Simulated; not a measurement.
# CH₆AlBO: single points with varied inputs, part 2 of 2

Gaussian basis; the settings change from run to run. Earlier steps stand in the parts before.

### Step 7. CAM-B3LYP/def2-SVPD

Options: charge -1, multiplicity 2, a point charge of -1.00 e beside it.

File in.yaml:

```yaml
crystal:
  periodic: [false, false, false]
  atoms:
    - {symbol: B, position_ang: [-1.791788, 0.889517, -0.660644]}
    - {symbol: Al, position_ang: [0.122699, 0.209580, -1.297562]}
    - {symbol: O, position_ang: [1.204993, -0.471666, -0.187741]}
    - {symbol: C, position_ang: [1.163015, -0.732546, 1.181948]}
    - {symbol: H, position_ang: [-1.995988, 2.015089, -0.297640]}
    - {symbol: H, position_ang: [-2.765148, 0.187446, -0.656488]}
    - {symbol: H, position_ang: [0.662248, 0.282984, -2.787650]}
    - {symbol: H, position_ang: [1.302503, -1.802797, 1.368407]}
    - {symbol: H, position_ang: [1.968314, -0.196074, 1.695161]}
    - {symbol: H, position_ang: [0.212354, -0.432832, 1.645112]}
basis:
  gaussian: {orbitals: def2-SVPD, point_charges: [{charge: -1.00, position_ang: [4.826, -0.831, 0.882]}]}
total_charge: -1
magnetization: {spin_polarized: true, initial_magnetization: 1}
hamiltonian: {xc: {name: CAM-B3LYP}}
```

Started as:

```bash
$ dft run in.yaml --threads 2 --pin off --events-out ev --progress --plain --max-ram 4352MiB
```

The program printed:

```text
Functional definition: CAM-B3LYP
  name "CAM-B3LYP"
  cite "Yanai, Tew & Handy, Chem. Phys. Lett. 393, 51 (2004) doi:10.1016/j.cplett.2004.06.011"
  cite "Iikura, Tsuneda, Yanai & Hirao, J. Chem. Phys. 115, 3540 (2001) doi:10.1063/1.1383587"
  cite "Becke, Phys. Rev. A 38, 3098 (1988) doi:10.1103/PhysRevA.38.3098"
  cite "Lee, Yang & Parr, Phys. Rev. B 37, 785 (1988) doi:10.1103/PhysRevB.37.785"
  cite "Vosko, Wilk & Nusair, Can. J. Phys. 58, 1200 (1980) doi:10.1139/p80-159"
  parameter alpha = 0.19
  parameter beta = 0.46
  parameter omega = 0.33/bohr
  parameter ac = 0.81
  # Exact exchange under (alpha + beta erf(omega r))/r, Becke's under what is left of 1/r.
  exchange = (1 - alpha - beta)*b88_x + beta*b88_x_sr(omega) + alpha*exact_x + beta*exact_x_lr(omega)
  correlation = (1 - ac)*vwn5_c + ac*lyp_c
1135 factors; their error is unknown
515 factors; integrals over basis functions are off by at most 1.4e-5 eV
mean field evaluation 1: about -10443.9001 eV, gradient 1.9e1 eV
mean field evaluation 2: about -10445.0674 eV, gradient 1.4e1 eV
mean field evaluation 4: about -10446.2917 eV, gradient 1.5e0 eV
mean field evaluation 8: about -10446.3271 eV, gradient 1.2e-1 eV
mean field evaluation 16: about -10446.3272 eV, gradient 1.9e-4 eV
mean field -10446.32724777 eV, -383.8954455807 hartree, gradient 5.7e-5 eV, S^2 0.753537; 0 other end points of the search recorded, 0 dependent functions left out
reference -10446.32740098 eV, -383.8954512111 hartree; 20, 19 occupied and 115, 116 virtual orbitals, 1135 factors
Total energy: -10446.32740098 eV, -383.8954512111 hartree
```

Wall time 5 s (2 threads of Arm Neoverse V1, shared host).

⟨S²⟩ 0.754.

### Step 8. SVWN5/def2-mTZVP

This run has a point charge of -1.00 e beside it.

in.yaml, as its differences from that of step 7:

```diff
@@ -14,5 +14,4 @@
 basis:
-  gaussian: {orbitals: def2-SVPD, point_charges: [{charge: -1.00, position_ang: [4.826, -0.831, 0.882]}]}
-total_charge: -1
-magnetization: {spin_polarized: true, initial_magnetization: 1}
-hamiltonian: {xc: {name: CAM-B3LYP}}
+  gaussian: {orbitals: def2-mTZVP, point_charges: [{charge: -1.00, position_ang: [6.114, 0.517, 0.139]}]}
+hamiltonian: {xc: {name: SVWN5}}
+output: {forces: true}
```

Launched as before.

The program printed:

```text
Functional definition: SVWN5
  name "SVWN5"
  cite "Dirac, Proc. Camb. Phil. Soc. 26, 376 (1930) doi:10.1017/S0305004100016108"
  cite "Slater, Phys. Rev. 81, 385 (1951) doi:10.1103/PhysRev.81.385"
  cite "Vosko, Wilk & Nusair, Can. J. Phys. 58, 1200 (1980) doi:10.1139/p80-159"
  exchange = slater_x
  correlation = vwn5_c
1005 factors; their error is unknown
mean field evaluation 1: about -10382.7454 eV, gradient 7.1e1 eV
mean field evaluation 2: about -10262.0221 eV, gradient 1.9e2 eV
mean field evaluation 4: about -10393.2288 eV, gradient 1.1e1 eV
mean field evaluation 8: about -10393.5693 eV, gradient 1.0e-1 eV
mean field evaluation 16: about -10393.5165 eV, gradient 2.8e-3 eV
mean field -10393.51654434 eV, -381.9546880259 hartree, gradient 5.6e-5 eV, S^2 0.000000; 0 other end points of the search recorded, 0 dependent functions left out
the calculation of the forces begins
reference -10393.51659286 eV, -381.9546898090 hartree; 19, 19 occupied and 83, 83 virtual orbitals, 1005 factors
Total energy: -10393.51659286 eV, -381.9546898090 hartree
Atom 0 at    -1.791788     0.889517    -0.660644 Å, force     0.369996    -0.143871    -0.095194 eV/Å
Atom 1 at     0.122699     0.209580    -1.297562 Å, force     0.106338     0.043382     0.287173 eV/Å
Atom 2 at     1.204993    -0.471666    -0.187741 Å, force    -0.262496    -0.030421    -0.056160 eV/Å
Atom 3 at     1.163015    -0.732546     1.181948 Å, force     0.077241     0.146906    -0.307149 eV/Å
Atom 4 at    -1.995988     2.015089    -0.297640 Å, force    -0.062755     0.197984     0.059006 eV/Å
Atom 5 at    -2.765148     0.187446    -0.656488 Å, force    -0.213429    -0.108852     0.004279 eV/Å
Atom 6 at     0.662248     0.282984    -2.787650 Å, force    -0.019113    -0.007066    -0.174794 eV/Å
Atom 7 at     1.302503    -1.802797     1.368407 Å, force     0.078282    -0.312439     0.046691 eV/Å
Atom 8 at     1.968314    -0.196074     1.695161 Å, force     0.276368     0.105288     0.061276 eV/Å
Atom 9 at     0.212354    -0.432832     1.645112 Å, force    -0.351983     0.095075     0.138797 eV/Å
Dipole moment:     0.085494     0.016801     0.243527 e Å
```

It took 1.1 s on 2 threads of Arm Neoverse V1, shared host.

Largest force 0.408 eV/Å, dipole 1.24 D.

### Step 9. wB97X/6-31++G**

in.yaml, as its differences from that of step 8:

```diff
@@ -14,4 +14,3 @@
 basis:
-  gaussian: {orbitals: def2-mTZVP, point_charges: [{charge: -1.00, position_ang: [6.114, 0.517, 0.139]}]}
-hamiltonian: {xc: {name: SVWN5}}
-output: {forces: true}
+  gaussian: {orbitals: "6-31++G**"}
+hamiltonian: {xc: {name: wB97X}}
```

Same command.

The program printed:

```text
Functional definition: wB97X
  name "wB97X"
  cite "Chai & Head-Gordon, J. Chem. Phys. 128, 084106 (2008) doi:10.1063/1.2834918"
  cite "Becke, J. Chem. Phys. 107, 8554 (1997) doi:10.1063/1.475007"
  parameter omega = 0.3/bohr
  parameter cx = 0.157706
  parameter cx1 = 0.726479
  parameter cx2 = 1.04760
  parameter cx3 = -5.70635
  parameter cx4 = 13.2794
  parameter css1 = -4.33879
  parameter css2 = 18.2308
  parameter css3 = -31.7430
  parameter css4 = 17.2901
  parameter cos1 = 2.37031
  parameter cos2 = -11.3995
  parameter cos3 = 6.58405
  parameter cos4 = -3.78132
  # The coefficients of nought are those of the uniform gas.
  exchange = spin_sum(e_x_unif_sr(omega)*poly(b97_u_x, 1 - cx, cx1, cx2, cx3, cx4)) + cx*exact_x_sr(omega)
      + exact_x_lr(omega)
  correlation = spin_sum(e_c_pw_same_spin*poly(b97_u_same, 1, css1, css2, css3, css4))
      + integral(e_c_pw_opposite_spin*poly(b97_u_opposite, 1, cos1, cos2, cos3, cos4))
1126 factors; their error is unknown
303 factors; integrals over basis functions are off by at most 2.4e-5 eV
mean field evaluation 1: about -10448.1339 eV, gradient 5.0e1 eV
mean field evaluation 2: about -10446.3410 eV, gradient 6.3e1 eV
mean field evaluation 4: about -10453.3084 eV, gradient 2.0e0 eV
mean field evaluation 8: about -10453.3201 eV, gradient 9.0e-2 eV
mean field evaluation 16: about -10453.3050 eV, gradient 8.0e-5 eV
mean field -10453.30503762 eV, -384.1518746277 hartree, gradient 8.5e-5 eV, S^2 0.000000; 0 other end points of the search recorded, 0 dependent functions left out
reference -10453.30495453 eV, -384.1518715745 hartree; 19, 19 occupied and 97, 97 virtual orbitals, 1126 factors
Total energy: -10453.30495453 eV, -384.1518715745 hartree
```

Wall time 5.5 s (2 threads of Arm Neoverse V1, shared host).

### Step 10. HF/6-31++G**

Set apart from the defaults: charge -1, multiplicity 2, atoms shaken by 0.15 Å.

File in.yaml:

```yaml
crystal:
  periodic: [false, false, false]
  atoms:
    - {symbol: B, position_ang: [-1.691938, 0.970431, -0.598634]}
    - {symbol: Al, position_ang: [0.349696, 0.161327, -1.341996]}
    - {symbol: O, position_ang: [1.387623, -0.345300, -0.189646]}
    - {symbol: C, position_ang: [1.357592, -0.606890, 1.132938]}
    - {symbol: H, position_ang: [-2.113614, 1.876119, -0.443238]}
    - {symbol: H, position_ang: [-2.902216, -0.065215, -0.789974]}
    - {symbol: H, position_ang: [0.542823, 0.499136, -2.689554]}
    - {symbol: H, position_ang: [1.330310, -1.574871, 1.282049]}
    - {symbol: H, position_ang: [2.049577, -0.388901, 1.557656]}
    - {symbol: H, position_ang: [0.037808, -0.270723, 1.452910]}
basis:
  gaussian: {orbitals: "6-31++G**"}
total_charge: -1
magnetization: {spin_polarized: true, initial_magnetization: 1}
hamiltonian: {xc: {name: HF}}
```

The command is unchanged.

The program printed:

```text
Functional definition: HF
  name "HF"
  cite "Fock, Z. Phys. 61, 126 (1930) doi:10.1007/BF01340294"
  parent pbe
  exchange = exact_x
  correlation = 0
1309 factors; their error is unknown
mean field evaluation 1: about -10407.5770 eV, gradient 1.8e1 eV
mean field evaluation 2: about -10409.8653 eV, gradient 5.4e0 eV
mean field evaluation 4: about -10410.1549 eV, gradient 7.1e-1 eV
mean field evaluation 8: about -10410.1682 eV, gradient 1.3e-1 eV
mean field evaluation 16: about -10410.5048 eV, gradient 3.1e-5 eV
mean field evaluation 32: about -10410.1697 eV, gradient 3.9e-1 eV
mean field evaluation 64: about -10410.1913 eV, gradient 5.0e-2 eV
mean field -10410.50482614 eV, -382.5789958670 hartree, gradient 3.1e-5 eV, S^2 0.769593; 2 other end points of the search recorded, 0 dependent functions left out
reference -10410.50482614 eV, -382.5789958670 hartree; 20, 19 occupied and 96, 97 virtual orbitals, 1309 factors
Total energy: -10410.50482614 eV, -382.5789958670 hartree
```

Wall time 4.7 s (2 threads of Arm Neoverse V1, shared host).

⟨S²⟩ 0.770.

### Step 11. All runs side by side

| level | charge | multiplicity | geometry | functions | energy (eV) | time |
| --- | --- | --- | --- | --- | --- | --- |
| r2SCAN0/def2-mTZVPP | 1 | 2 | shaken | 114 | -10442.704 | 14 s |
| r2SCAN50/STO-3G | 0 | 1 | shaken | 30 | -10319.645 | 1.4 s |
| PBEsol/ANO-RCC-VTZP | -1 | 2 | relaxed | 208 | -10433.433 | 99 s |
| revPBE0/def2-TZVPD | 0 | 1 | relaxed | 211 | -10465.817 | 3.6 s |
| PBE/pcseg-2 | 0 | 1 | relaxed | 208 | -10447.663 | 2.8 s |
| CAM-B3LYP/def2-SVPD | -1 | 2 | relaxed, point charge | 135 | -10446.327 | 5 s |
| SVWN5/def2-mTZVP | 0 | 1 | relaxed, point charge | 102 | -10393.517 | 1.1 s |
| wB97X/6-31++G** | 0 | 1 | relaxed | 116 | -10453.305 | 5.5 s |
| HF/6-31++G** | -1 | 2 | shaken | 116 | -10410.505 | 4.7 s |

### Step 12. What came out

What follows sums up all 2 parts.

| quantity | value |
| --- | --- |
| runs | 9 |
| quickest | SVWN5/def2-mTZVP, 1.1 s |
| slowest | PBEsol/ANO-RCC-VTZP, 99 s |
| spread of total energies, same state and geometry | 18.2 eV |

In words: Run time spans a factor of 90, from SVWN5/def2-mTZVP to PBEsol/ANO-RCC-VTZP. The jobs differ in tasks and options as well as level. Some of these runs are scalar-relativistic and others not, which shifts the totals of all-electron atoms past neon by eV; core potentials, where a basis has them, take the core out of the total altogether. At the PBE0-D4/def2-TZVP geometry and in the same state, runs without warnings or point charges leave forces up to 0.40 eV/Å (PBE/pcseg-2), against 13.3 eV/Å where the atoms were moved.
